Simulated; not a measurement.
# InH₃ (triplet): correlated methods under varied settings at distance In1–H2 = 2.753 Å, part 2 of 2

Gaussian basis; the settings change from run to run. The steps go on from the part before.

**8. MRCISD+Q(relaxed)(4,3)/def2-SVP**

in.yaml reads:

```yaml
crystal:
  periodic: [false, false, false]
  atoms:
    - {symbol: In, position_ang: [0.000000, 0.025453, -0.037308]}
    - {symbol: H, position_ang: [0.000000, -2.702209, -0.409957]}
    - {symbol: H, position_ang: [0.384545, -0.098621, 2.329896]}
    - {symbol: H, position_ang: [-0.384545, -0.098621, 2.329896]}
basis:
  gaussian: {orbitals: def2-SVP}
magnetization: {spin_polarized: false, initial_magnetization: 2}
correlation: {method: fic_mrcisd_q_relaxed, electrons: outside_noble_gas, active_space: {window: {electrons: 4, orbitals: 3}, states: [{multiplicity: 3, weights: [1, 1, 0.5]}]}}
scf: {lower_state_search: full}
```

On the command line:

```sh
$ dft run in.yaml --threads 1 --pin off --events-out ev --progress --plain --max-ram 2393MiB
```

The program printed:

```text
Functional definition: HF
  name "HF"
  cite "Fock, Z. Phys. 61, 126 (1930) doi:10.1007/BF01340294"
  parent pbe
  exchange = exact_x
  correlation = 0
865 factors; integrals over basis functions are off by at most 1.6e-7 eV
mean field evaluation 1: about -5191.4931 eV, gradient 6.9e0 eV
mean field evaluation 2: about -5191.5152 eV, gradient 6.8e0 eV
mean field evaluation 4: about -5192.4573 eV, gradient 1.0e0 eV
mean field evaluation 8: about -5192.4671 eV, gradient 1.9e-1 eV
mean field evaluation 16: about -5191.4204 eV, gradient 3.5e0 eV
mean field evaluation 32: about -5191.6873 eV, gradient 6.6e-4 eV
mean field evaluation 64: about -5192.4007 eV, gradient 9.7e-1 eV
mean field evaluation 96: about -5191.6846 eV, gradient 3.2e-1 eV
mean field evaluation 128: about -5191.2036 eV, gradient 3.2e-2 eV
mean field evaluation 160: about -5191.3122 eV, gradient 7.4e-1 eV
mean field evaluation 192: about -5191.6872 eV, gradient 1.4e-2 eV
mean field -5192.46757922 eV, -190.8196639555 hartree, gradient 2.2e-6 eV, S^2 2.000000; 14 other end points of the search recorded, 0 dependent functions left out
reference -5192.46757922 eV, -190.8196639555 hartree; 13, 11 occupied and 28, 30 virtual orbitals, 865 factors
state -5191.88662999 eV, -190.7983144651 hartree
state -5188.38774114 eV, -190.6697326714 hartree
state -5186.73763946 eV, -190.6090925531 hartree
contracted CI cycle   1: correlation -0.00000000 eV, -0.0000000000 hartree, residual 1.04e1 eV
contracted CI cycle   2: correlation -2.47293593 eV, -0.0908787193 hartree, residual 2.18e0 eV
contracted CI cycle   3: correlation -2.59687125 eV, -0.0954332581 hartree, residual 6.47e-1 eV
contracted CI cycle   4: correlation -2.60942380 eV, -0.0958945559 hartree, residual 2.61e-1 eV
contracted CI cycle   5: correlation -2.61111806 eV, -0.0959568188 hartree, residual 6.77e-2 eV
contracted CI cycle   6: correlation -2.61124227 eV, -0.0959613835 hartree, residual 1.97e-2 eV
contracted CI cycle   7: correlation -2.61125157 eV, -0.0959617253 hartree, residual 6.67e-3 eV
contracted CI cycle   8: correlation -2.61125278 eV, -0.0959617696 hartree, residual 2.78e-3 eV
contracted CI cycle   9: correlation -2.61125301 eV, -0.0959617780 hartree, residual 1.17e-3 eV
contracted CI cycle  10: correlation -2.61125304 eV, -0.0959617794 hartree, residual 5.56e-4 eV
state -5191.88662999 eV, -190.7983144651 hartree; corrected -5194.77849941 eV, -190.9045887060 hartree
contracted CI cycle   1: correlation 0.00000000 eV, 0.0000000000 hartree, residual 1.12e1 eV
contracted CI cycle   2: correlation -2.95024623 eV, -0.1084195491 hartree, residual 2.74e0 eV
contracted CI cycle   3: correlation -3.25063284 eV, -0.1194585534 hartree, residual 1.15e0 eV
contracted CI cycle   4: correlation -3.21876120 eV, -0.1182872922 hartree, residual 2.06e0 eV
contracted CI cycle   5: correlation -3.26561338 eV, -0.1200090783 hartree, residual 1.06e0 eV
contracted CI cycle   6: correlation -3.31104583 eV, -0.1216786898 hartree, residual 1.27e0 eV
contracted CI cycle   7: correlation -3.29241115 eV, -0.1209938783 hartree, residual 5.28e-1 eV
contracted CI cycle   8: correlation -3.29612888 eV, -0.1211305021 hartree, residual 3.65e-1 eV
contracted CI cycle   9: correlation -3.29068782 eV, -0.1209305469 hartree, residual 1.22e0 eV
contracted CI cycle  10: correlation -3.29809672 eV, -0.1212028188 hartree, residual 2.10e-1 eV
contracted CI cycle  11: correlation -3.29874894 eV, -0.1212267875 hartree, residual 1.50e-1 eV
contracted CI cycle  12: correlation -3.29850502 eV, -0.1212178236 hartree, residual 1.59e-1 eV
contracted CI cycle  13: correlation -3.29899535 eV, -0.1212358428 hartree, residual 7.24e-2 eV
contracted CI cycle  14: correlation -3.29909149 eV, -0.1212393760 hartree, residual 4.41e-2 eV
contracted CI cycle  15: correlation -3.29904037 eV, -0.1212374975 hartree, residual 5.45e-2 eV
contracted CI cycle  16: correlation -3.29910255 eV, -0.1212397823 hartree, residual 1.93e-2 eV
contracted CI cycle  17: correlation -3.29913507 eV, -0.1212409775 hartree, residual 1.20e-1 eV
contracted CI cycle  18: correlation -3.29910635 eV, -0.1212399223 hartree, residual 1.53e-2 eV
contracted CI cycle  19: correlation -3.29911213 eV, -0.1212401346 hartree, residual 9.49e-3 eV
contracted CI cycle  20: correlation -3.29911054 eV, -0.1212400760 hartree, residual 8.77e-3 eV
contracted CI cycle  21: correlation -3.29911228 eV, -0.1212401400 hartree, residual 5.09e-3 eV
contracted CI cycle  22: correlation -3.29911304 eV, -0.1212401679 hartree, residual 2.82e-3 eV
contracted CI cycle  23: correlation -3.29911286 eV, -0.1212401612 hartree, residual 3.80e-3 eV
contracted CI cycle  24: correlation -3.29911300 eV, -0.1212401664 hartree, residual 2.06e-3 eV
contracted CI cycle  25: correlation -3.29911312 eV, -0.1212401711 hartree, residual 1.95e-3 eV
contracted CI cycle  26: correlation -3.29911308 eV, -0.1212401695 hartree, residual 9.27e-4 eV
contracted CI cycle  27: correlation -3.29911310 eV, -0.1212401700 hartree, residual 6.41e-4 eV
contracted CI cycle  28: correlation -3.29911313 eV, -0.1212401712 hartree, residual 2.12e-3 eV
contracted CI cycle  29: correlation -3.29911311 eV, -0.1212401704 hartree, residual 3.80e-4 eV
contracted CI cycle  30: correlation -3.29911311 eV, -0.1212401705 hartree, residual 3.32e-4 eV
contracted CI cycle  31: correlation -3.29911310 eV, -0.1212401702 hartree, residual 1.24e-3 eV
contracted CI cycle  32: correlation -3.29911311 eV, -0.1212401705 hartree, residual 1.31e-4 eV
state -5188.38774114 eV, -190.6697326714 hartree; corrected -5192.90611671 eV, -190.8357799109 hartree
contracted CI cycle   1: correlation 0.00000000 eV, 0.0000000000 hartree, residual 9.91e0 eV
contracted CI cycle   2: correlation -2.57882185 eV, -0.0947699550 hartree, residual 2.28e0 eV
contracted CI cycle   3: correlation -1.35246892 eV, -0.0497023161 hartree, residual 7.66e0 eV
contracted CI cycle   4: correlation -2.52979588 eV, -0.0929682839 hartree, residual 1.14e0 eV
contracted CI cycle   5: correlation -2.71264560 eV, -0.0996878870 hartree, residual 2.54e0 eV
contracted CI cycle   6: correlation -2.49825630 eV, -0.0918092256 hartree, residual 1.24e0 eV
contracted CI cycle   7: correlation -2.55908968 eV, -0.0940448112 hartree, residual 6.60e-1 eV
contracted CI cycle   8: correlation -2.60514769 eV, -0.0957374118 hartree, residual 9.97e-1 eV
contracted CI cycle   9: correlation -2.55727042 eV, -0.0939779547 hartree, residual 8.42e-1 eV
contracted CI cycle  10: correlation -2.57903881 eV, -0.0947779282 hartree, residual 3.33e-1 eV
contracted CI cycle  11: correlation -2.58512299 eV, -0.0950015178 hartree, residual 2.34e-1 eV
contracted CI cycle  12: correlation -2.62913728 eV, -0.0966190130 hartree, residual 3.06e0 eV
contracted CI cycle  13: correlation -2.58464708 eV, -0.0949840282 hartree, residual 2.19e-1 eV
contracted CI cycle  14: correlation -2.58642789 eV, -0.0950494717 hartree, residual 1.28e-1 eV
contracted CI cycle  15: correlation -2.59174550 eV, -0.0952448905 hartree, residual 8.67e-1 eV
contracted CI cycle  16: correlation -2.58613397 eV, -0.0950386703 hartree, residual 1.25e-1 eV
contracted CI cycle  17: correlation -2.58659427 eV, -0.0950555863 hartree, residual 6.92e-2 eV
contracted CI cycle  18: correlation -2.58697485 eV, -0.0950695722 hartree, residual 9.73e-2 eV
contracted CI cycle  19: correlation -2.58656848 eV, -0.0950546385 hartree, residual 8.49e-2 eV
contracted CI cycle  20: correlation -2.58674630 eV, -0.0950611733 hartree, residual 2.67e-2 eV
contracted CI cycle  21: correlation -2.58677939 eV, -0.0950623891 hartree, residual 1.78e-2 eV
contracted CI cycle  22: correlation -2.58674077 eV, -0.0950609698 hartree, residual 4.08e-2 eV
contracted CI cycle  23: correlation -2.58676860 eV, -0.0950619928 hartree, residual 9.43e-3 eV
contracted CI cycle  24: correlation -2.58677286 eV, -0.0950621491 hartree, residual 6.46e-3 eV
contracted CI cycle  25: correlation -2.58676686 eV, -0.0950619289 hartree, residual 1.74e-2 eV
contracted CI cycle  26: correlation -2.58677153 eV, -0.0950621003 hartree, residual 4.50e-3 eV
contracted CI cycle  27: correlation -2.58677251 eV, -0.0950621362 hartree, residual 3.92e-3 eV
contracted CI cycle  28: correlation -2.58676926 eV, -0.0950620168 hartree, residual 1.82e-2 eV
contracted CI cycle  29: correlation -2.58677224 eV, -0.0950621264 hartree, residual 3.20e-3 eV
contracted CI cycle  30: correlation -2.58677260 eV, -0.0950621396 hartree, residual 1.80e-3 eV
contracted CI cycle  31: correlation -2.58677283 eV, -0.0950621481 hartree, residual 2.28e-3 eV
contracted CI cycle  32: correlation -2.58677259 eV, -0.0950621393 hartree, residual 1.89e-3 eV
contracted CI cycle  33: correlation -2.58677268 eV, -0.0950621428 hartree, residual 6.34e-4 eV
contracted CI cycle  34: correlation -2.58677271 eV, -0.0950621436 hartree, residual 5.47e-4 eV
contracted CI cycle  35: correlation -2.58677268 eV, -0.0950621427 hartree, residual 7.84e-4 eV
contracted CI cycle  36: correlation -2.58677270 eV, -0.0950621432 hartree, residual 2.58e-4 eV
contracted CI cycle  37: correlation -2.58677270 eV, -0.0950621434 hartree, residual 2.92e-4 eV
contracted CI cycle  38: correlation -2.58677270 eV, -0.0950621432 hartree, residual 3.27e-4 eV
contracted CI cycle  39: correlation -2.58677270 eV, -0.0950621433 hartree, residual 1.30e-4 eV
state -5186.73763946 eV, -190.6090925531 hartree; corrected -5189.78247499 eV, -190.7209881949 hartree
Total energy: -5193.03034145 eV, -190.8403450857 hartree
```

It took 11 s on 1 thread of AMD EPYC, shared host.

From the report: 4 determinants; active occupations (of the averaged states) 1.40, 1.40, 1.20.

**9. CCSD(T) on ROHF/def2-SVP**

in.yaml reads:

```yaml
crystal:
  periodic: [false, false, false]
  atoms:
    - {symbol: In, position_ang: [0.000000, 0.025453, -0.037308]}
    - {symbol: H, position_ang: [0.000000, -2.702209, -0.409957]}
    - {symbol: H, position_ang: [0.384545, -0.098621, 2.329896]}
    - {symbol: H, position_ang: [-0.384545, -0.098621, 2.329896]}
basis:
  gaussian: {orbitals: def2-SVP, fitting: {mean_field: def2-universal-jkfit}}
magnetization: {spin_polarized: false, initial_magnetization: 2}
correlation: {method: ccsd_t, electrons: all}
```

Launched as before.

The program printed, cut to the lines that bear on the results:

```text
Functional definition: HF
  name "HF"
  cite "Fock, Z. Phys. 61, 126 (1930) doi:10.1007/BF01340294"
  parent pbe
[...]
272 factors; integrals over basis functions are off by at most 5.6e-1 eV
[...]
mean field -5192.46746374 eV, -190.8196597117 hartree, gradient 1.4e-6 eV, S^2 2.000000; 10 other end points of the search recorded, 0 dependent functions left out
[...]
determinant -5192.46746374 eV, -190.8196597117 hartree, with singles and doubles -5195.83286114 eV, -190.9433357850 hartree
determinant -5191.68748829 eV, -190.7909961427 hartree, with singles and doubles -5195.00935989 eV, -190.9130726721 hartree
determinant -5191.20322268 eV, -190.7731997097 hartree, with singles and doubles -5194.63422079 eV, -190.8992865643 hartree
reference -5192.46746374 eV, -190.8196597117 hartree; 13, 11 occupied and 28, 30 virtual orbitals, 272 factors
second order -2.69427485 eV of doubles, -0.05209067 eV of singles
cycle   1  -3.34779257 eV  change   -2.9e-1 eV  update   1.5e-2
[...]
cycle  10  -3.35865585 eV  change    1.1e-6 eV  update   1.3e-5
perturbative correction -0.08227935 eV, -0.0030237102 hartree
Total energy: -5195.90839894 eV, -190.9461117478 hartree
```

It took 12 s on 1 thread of AMD EPYC, shared host.

From the report: correlation -3.4409 eV; T1 0.016; largest double amplitude 0.09.

**10. CCSD/def2-SVP**

Edit in.yaml of step 9 so:

```diff
@@ -8,4 +8,5 @@
 basis:
-  gaussian: {orbitals: def2-SVP, fitting: {mean_field: def2-universal-jkfit}}
+  gaussian: {orbitals: def2-SVP}
 magnetization: {spin_polarized: false, initial_magnetization: 2}
-correlation: {method: ccsd_t, electrons: all}
+hamiltonian: {xc: {name: B3LYP}}
+correlation: {method: ccsd, electrons: outside_noble_gas}
```

Same command.

The program printed, cut to the lines that bear on the results:

```text
Functional definition: B3LYP
  name "B3LYP"
  cite "Stephens, Devlin, Chabalowski & Frisch, J. Phys. Chem. 98, 11623 (1994) doi:10.1021/j100096a001"
  cite "Becke, Phys. Rev. A 38, 3098 (1988) doi:10.1103/PhysRevA.38.3098"
  cite "Lee, Yang & Parr, Phys. Rev. B 37, 785 (1988) doi:10.1103/PhysRevB.37.785"
  cite "Vosko, Wilk & Nusair, Can. J. Phys. 58, 1200 (1980) doi:10.1139/p80-159"
[...]
494 factors; integrals over basis functions are off by at most 5.9e-4 eV
[...]
mean field -5220.69900252 eV, -191.8571496257 hartree, gradient 4.5e-6 eV, S^2 2.000000; 4 other end points of the search recorded, 0 dependent functions left out
[...]
9 core orbitals not correlated: weight in the atoms' cores, before any rotation towards them, 0.998 or more for the frozen orbitals, at most 0.002 for the correlated occupied ones
reference -5192.16078407 eV, -190.8083894414 hartree; 4, 2 occupied and 28, 30 virtual orbitals, 494 factors
second order -1.63185439 eV of doubles, -0.17394816 eV of singles
cycle   1  -2.19435687 eV  change   -3.9e-1 eV  update   5.8e-2
[...]
cycle  13  -2.37089722 eV  change    4.6e-6 eV  update   3.0e-6
Total energy: -5194.53168129 eV, -190.8955183073 hartree
```

Run time: 7.5 s. Hardware: 1 thread of AMD EPYC, shared host.

From the report: correlation -2.3709 eV; T1 0.032; largest double amplitude 0.10. The orbitals are Kohn-Sham ones, so correlation energy and T1 don't compare with those on Hartree-Fock orbitals.

**11. All runs side by side**

Where basis and cores are those of an earlier FCI/def2-SVP run (-5194.7106 eV), and the state is the same kind, the miss against it is given.

| level | correlated | functions | energy (eV) | from FCI (meV) | time |
| --- | --- | --- | --- | --- | --- |
| HF/def2-SVPD |  | 56 | -5192.4876 |  | 3.4 s |
| CASSCF(2,5)/def2-SVP |  | 41 | -5192.4739 | 2236.7 | 20 s |
| BCCD(T) on UHF/def2-SVP | outside noble gas | 41 | -5194.7064 | 4.2 | 11 s |
| CCSD on UHF/def2-SVP (relativity set) | outside noble gas | 41 | -5194.6805 |  | 7 s |
| CCSD/def2-mTZVP (on r2SCAN orbitals) | outside noble gas | 45 | -5194.2967 |  | 50 s |
| CCSDT(Q)/B on ROHF/def2-mTZVP | outside noble gas | 45 | -5194.5137 |  | 51 s |
| MRCISD+Q(relaxed)(4,3)/def2-SVP (mean of several states) | outside noble gas | 41 | -5193.0303 |  | 11 s |
| CCSD(T) on ROHF/def2-SVP | all | 41 | -5195.9084 |  | 12 s |
| CCSD/def2-SVP (on B3LYP orbitals) | outside noble gas | 41 | -5194.5317 | 178.9 | 7.5 s |

**12. Results**

What follows sums up all 2 parts.

| quantity | value |
| --- | --- |
| runs | 9 |
| quickest | HF/def2-SVPD, 3.4 s |
| slowest | CCSDT(Q)/B on ROHF/def2-mTZVP, 51 s |

In words: Total energies in different bases, with other cores or another treatment of relativity can't be set against each other. CCSDT(Q)/B on ROHF/def2-mTZVP took 15 times as long as HF/def2-SVPD; the jobs differ in more than the method. Among the correlated runs with a miss given, it spans +4 to +179 meV. Hartree-Fock, CASSCF and CASCI lack dynamic correlation by design. Cores frozen from Kohn-Sham orbitals shift the total energy.
